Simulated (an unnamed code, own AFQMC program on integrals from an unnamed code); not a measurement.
# FeHO+ (triplet): quantum Monte Carlo beside coupled cluster at distance Fe1–O2 = 3.787 Å, def2-TZVP

How near does AFQMC come to the top of the ladder for FeHO+ (triplet)?

Computed with the unnamed code, Gaussian basis, and an in-house AFQMC program on its integrals; all values are calculated. Level: def2-TZVP, frozen cores.

Plan: CCSD(T) on UHF; PBE (unrestricted); CCSDT(Q) on UHF; PBE0 (unrestricted); B3LYP (unrestricted); B2PLYP (unrestricted); Phaseless AFQMC, CISD trial on UHF; CCSD(T) on ROHF; Phaseless AFQMC, CISD trial on ROHF.

16 further runs of the same task are left out: 2 for a known fault of the program, 14 that didn't finish.

### 1 The geometry

The geometry derives from a PBE0/def2-TZVP stationary point (not a proven minimum). One bond is set to the value named and the two fragments are kept rigid.

3 atoms, charge 1, spin multiplicity 3.

Atoms are counted from 1 here; the program's logs count them from 0.

Bond lengths: O2–H3 0.966 Å.

### 2 CCSD(T) on UHF

in.yaml reads:

```yaml
crystal:
  periodic: [false, false, false]
  atoms:
    - {symbol: Fe, position_ang: [0.000000, -0.056703, 2.762153]}
    - {symbol: O, position_ang: [0.000000, -0.289678, -1.017674]}
    - {symbol: H, position_ang: [0.000000, 0.346382, -1.744478]}
basis:
  gaussian: {orbitals: def2-TZVP}
total_charge: 1
magnetization: {spin_polarized: true, initial_magnetization: 2}
correlation: {method: ccsd_t, electrons: outside_noble_gas, hamiltonian_folder: ham}
```

Launch:

```bash
$ dft run in.yaml --threads 1 --pin off --events-out ev --progress --plain --max-ram 16896MiB --backend cuda --devices 0, --max-vram 18GiB
```

The program printed, shortened:

```text
Functional definition: HF
  name "HF"
  cite "Fock, Z. Phys. 61, 126 (1930) doi:10.1007/BF01340294"
  parent pbe
[...]
695 factors; integrals over basis functions are off by at most 1.3e-3 eV
[...]
mean field -36397.88552950 eV, -1337.5976218363 hartree, gradient 2.3e-6 eV, S^2 4.014019; 52 other end points of the search recorded, 0 dependent functions left out
determinant -36397.88552950 eV, -1337.5976218363 hartree, with singles and doubles -36406.84666353 eV, -1337.9269374378 hartree
determinant -36397.87604417 eV, -1337.5972732569 hartree, with singles and doubles -36406.83676469 eV, -1337.9265736620 hartree
determinant -36397.87553250 eV, -1337.5972544532 hartree, with singles and doubles -36406.83653405 eV, -1337.9265651861 hartree
determinant -36397.86724093 eV, -1337.5969497436 hartree, with singles and doubles -36406.82700505 eV, -1337.9262150019 hartree
determinant -36397.82334673 eV, -1337.5953366614 hartree, with singles and doubles -36406.79738766 eV, -1337.9251265830 hartree
determinant -36397.08745985 eV, -1337.5682933173 hartree, with singles and doubles -36407.18868582 eV, -1337.9395065251 hartree
determinant -36397.08647466 eV, -1337.5682571126 hartree, with singles and doubles -36407.18794819 eV, -1337.9394794178 hartree
determinant -36397.08602702 eV, -1337.5682406618 hartree, with singles and doubles -36407.18744070 eV, -1337.9394607676 hartree
[...]
determinant -36397.86724093 eV, -1337.5969497436 hartree, with singles and doubles -36406.96372422 eV, -1337.9312393386 hartree
determinant -36397.82334673 eV, -1337.5953366614 hartree, with singles and doubles -36406.91678370 eV, -1337.9295143066 hartree
determinant -36397.08745985 eV, -1337.5682933173 hartree, with singles and doubles -36407.19406305 eV, -1337.9397041346 hartree
determinant -36397.08647466 eV, -1337.5682571126 hartree, with singles and doubles -36407.19313496 eV, -1337.9396700281 hartree
determinant -36397.08602702 eV, -1337.5682406618 hartree, with singles and doubles -36407.19266215 eV, -1337.9396526526 hartree
determinant -36397.08237190 eV, -1337.5681063386 hartree, with singles and doubles -36407.18906124 eV, -1337.9395203214 hartree
determinant -36397.03038972 eV, -1337.5661960288 hartree, with singles and doubles -36407.13392860 eV, -1337.9374942342 hartree
determinant -36397.02719377 eV, -1337.5660785799 hartree, with singles and doubles -36407.13082018 eV, -1337.9373800021 hartree
determinant -36396.91725370 eV, -1337.5620383570 hartree, with singles and doubles -36407.15546650 eV, -1337.9382857377 hartree
[...]
10 core orbitals not correlated: weight in the atoms' cores, before any rotation towards them, 0.999 or more for the frozen orbitals, at most 0.000 for the correlated occupied ones
reference -36397.08602702 eV, -1337.5682406618 hartree; 8, 6 occupied and 64, 66 virtual orbitals, 695 factors
second order -9.81944713 eV of doubles, -0.00000000 eV of singles
cycle   1  -10.10663537 eV  change   -2.3e-7 eV  update   6.6e-6
perturbative correction -0.23107251 eV, -0.0084917582 hartree
Total energy: -36407.42373490 eV, -1337.9481444194 hartree
```

Wall time 66 s (1 × NVIDIA H100 80GB HBM3 with 1 thread of AMD EPYC 7R13 (Zen 3), shared host); peak host memory 1.9 GiB.

From the report: ⟨S²⟩ of the determinant 3.015 (pure triplet: 2.00); correlation -10.3377 eV; T1 0.012; largest double amplitude 0.03. The determinant is far from a pure spin state, so its energy mixes those of several spin states (harmless only where they are near-degenerate, as at dissociation).

This run also writes the integrals to the folder ham.

### 3 PBE (unrestricted)

Edit in.yaml of step 2 so:

```diff
@@ -10,2 +10,3 @@
 magnetization: {spin_polarized: true, initial_magnetization: 2}
-correlation: {method: ccsd_t, electrons: outside_noble_gas, hamiltonian_folder: ham}
+hamiltonian: {xc: {name: PBE}}
+output: {orbitals: {seedname: orbitals}}
```

Launch:

```bash
$ dft run in.yaml --threads 1 --pin off --events-out ev --progress --plain --max-ram 5632MiB --backend cpu
```

The program printed, shortened:

```text
Functional definition: PBE
  name "PBE"
  cite "Perdew, Burke & Ernzerhof, Phys. Rev. Lett. 77, 3865 (1996) doi:10.1103/PhysRevLett.77.3865"
  parent pbe
[...]
631 factors; their error is unknown
[...]
mean field -36431.27666915 eV, -1338.8247235851 hartree, gradient 5.0e-6 eV, S^2 3.136959; 19 other end points of the search recorded, 0 dependent functions left out
reference -36431.27670899 eV, -1338.8247250492 hartree; 18, 16 occupied and 64, 66 virtual orbitals, 631 factors
Total energy: -36431.27670899 eV, -1338.8247250492 hartree
```

It took 81 s on 1 thread of AMD EPYC 7R13 (Zen 3), shared host; peak memory 1.9 GiB.

From the report: ⟨S²⟩ of the determinant 3.137 (pure triplet: 2.00). The determinant is far from a pure spin state, so its energy mixes those of several spin states (harmless only where they are near-degenerate, as at dissociation).

### 4 CCSDT(Q) on UHF

Edit in.yaml of step 3 so:

```diff
@@ -10,3 +10,2 @@
 magnetization: {spin_polarized: true, initial_magnetization: 2}
-hamiltonian: {xc: {name: PBE}}
-output: {orbitals: {seedname: orbitals}}
+correlation: {method: ccsdt_q, electrons: outside_noble_gas}
```

Launch:

```bash
$ dft run in.yaml --threads 1 --pin off --events-out ev --progress --plain --max-ram 16896MiB --backend cuda --devices 0, --max-vram 18GiB
```

The program printed, shortened:

```text
Functional definition: HF
  name "HF"
  cite "Fock, Z. Phys. 61, 126 (1930) doi:10.1007/BF01340294"
  parent pbe
[...]
1128 factors; integrals over basis functions are off by at most 1.8e-7 eV
[...]
mean field -36397.88554200 eV, -1337.5976222955 hartree, gradient 2.7e-6 eV, S^2 4.014019; 45 other end points of the search recorded, 0 dependent functions left out
determinant -36397.88554200 eV, -1337.5976222955 hartree, with singles and doubles -36406.84662519 eV, -1337.9269360288 hartree
determinant -36397.87605734 eV, -1337.5972737409 hartree, with singles and doubles -36406.83667091 eV, -1337.9265702156 hartree
determinant -36397.87554555 eV, -1337.5972549328 hartree, with singles and doubles -36406.83639145 eV, -1337.9265599459 hartree
determinant -36397.86725501 eV, -1337.5969502611 hartree, with singles and doubles -36406.82690171 eV, -1337.9262112043 hartree
[...]
determinant -36397.03039934 eV, -1337.5661963825 hartree, with singles and doubles -36407.13395544 eV, -1337.9374952206 hartree
determinant -36397.02720344 eV, -1337.5660789353 hartree, with singles and doubles -36407.13084662 eV, -1337.9373809737 hartree
determinant -36396.91726157 eV, -1337.5620386461 hartree, with singles and doubles -36407.15551180 eV, -1337.9382874024 hartree
[...]
10 core orbitals not correlated: weight in the atoms' cores, before any rotation towards them, 0.999 or more for the frozen orbitals, at most 0.000 for the correlated occupied ones
reference -36397.08603846 eV, -1337.5682410825 hartree; 8, 6 occupied and 64, 66 virtual orbitals, 1128 factors
second order -9.81948023 eV of doubles, -0.00000000 eV of singles
cycle   1  -9.87514342 eV  change   -5.6e-2 eV  update   7.6e-2
[...]
cycle 227  -10.35123434 eV  change   -2.0e-8 eV  update   1.2e-6
perturbative correction -0.00963276 eV, -0.0003539974 hartree
Total energy: -36407.44690556 eV, -1337.9489959256 hartree
```

Run time: 3.2 min. Hardware: 1 × NVIDIA H100 80GB HBM3 with 1 thread of AMD EPYC 7R13 (Zen 3), shared host; peak host memory 1.9 GiB.

From the report: ⟨S²⟩ of the determinant 3.015 (pure triplet: 2.00); correlation -10.3609 eV; T1 0.011; largest double amplitude 0.03. The determinant is far from a pure spin state, so its energy mixes those of several spin states (harmless only where they are near-degenerate, as at dissociation).

### 5 PBE0 (unrestricted)

Edit in.yaml of step 4 so:

```diff
@@ -10,2 +10,3 @@
 magnetization: {spin_polarized: true, initial_magnetization: 2}
-correlation: {method: ccsdt_q, electrons: outside_noble_gas}
+hamiltonian: {xc: {name: PBE0}}
+output: {orbitals: {seedname: orbitals}}
```

Launch:

```bash
$ dft run in.yaml --threads 1 --pin off --events-out ev --progress --plain --max-ram 5632MiB --backend cpu
```

The program printed, shortened:

```text
Functional definition: PBE0
  name "PBE0"
  cite "Adamo & Barone, J. Chem. Phys. 110, 6158 (1999) doi:10.1063/1.478522"
  cite "Perdew, Burke & Ernzerhof, Phys. Rev. Lett. 77, 3865 (1996) doi:10.1103/PhysRevLett.77.3865"
  parent pbe
[...]
726 factors; their error is unknown
[...]
mean field -36432.07294233 eV, -1338.8539860848 hartree, gradient 7.5e-6 eV, S^2 3.007077; 15 other end points of the search recorded, 0 dependent functions left out
reference -36432.07296929 eV, -1338.8539870753 hartree; 18, 16 occupied and 64, 66 virtual orbitals, 726 factors
Total energy: -36432.07296929 eV, -1338.8539870753 hartree
```

It took 2.4 min on 1 thread of AMD EPYC 7R13 (Zen 3), shared host; peak memory 1.9 GiB.

From the report: ⟨S²⟩ of the determinant 3.007 (pure triplet: 2.00). The determinant is far from a pure spin state, so its energy mixes those of several spin states (harmless only where they are near-degenerate, as at dissociation).

### 6 B3LYP (unrestricted)

Edit in.yaml of step 5 so:

```diff
@@ -10,3 +10,2 @@
 magnetization: {spin_polarized: true, initial_magnetization: 2}
-hamiltonian: {xc: {name: PBE0}}
-output: {orbitals: {seedname: orbitals}}
+hamiltonian: {xc: {name: B3LYP}}
```

Same command.

The program printed, shortened:

```text
Functional definition: B3LYP
  name "B3LYP"
  cite "Stephens, Devlin, Chabalowski & Frisch, J. Phys. Chem. 98, 11623 (1994) doi:10.1021/j100096a001"
  cite "Becke, Phys. Rev. A 38, 3098 (1988) doi:10.1103/PhysRevA.38.3098"
  cite "Lee, Yang & Parr, Phys. Rev. B 37, 785 (1988) doi:10.1103/PhysRevB.37.785"
  cite "Vosko, Wilk & Nusair, Can. J. Phys. 58, 1200 (1980) doi:10.1139/p80-159"
[...]
708 factors; their error is unknown
[...]
mean field -36441.25207866 eV, -1339.1913131231 hartree, gradient 3.0e-6 eV, S^2 3.007988; 18 other end points of the search recorded, 0 dependent functions left out
reference -36441.25229317 eV, -1339.1913210060 hartree; 18, 16 occupied and 64, 66 virtual orbitals, 708 factors
Total energy: -36441.25229317 eV, -1339.1913210060 hartree
```

Wall time 3.8 min (1 thread of AMD EPYC 7R13 (Zen 3), shared host); peak memory 1.9 GiB.

From the report: ⟨S²⟩ of the determinant 3.008 (pure triplet: 2.00). The determinant is far from a pure spin state, so its energy mixes those of several spin states (harmless only where they are near-degenerate, as at dissociation).

(Continued in part 2 of 2.)
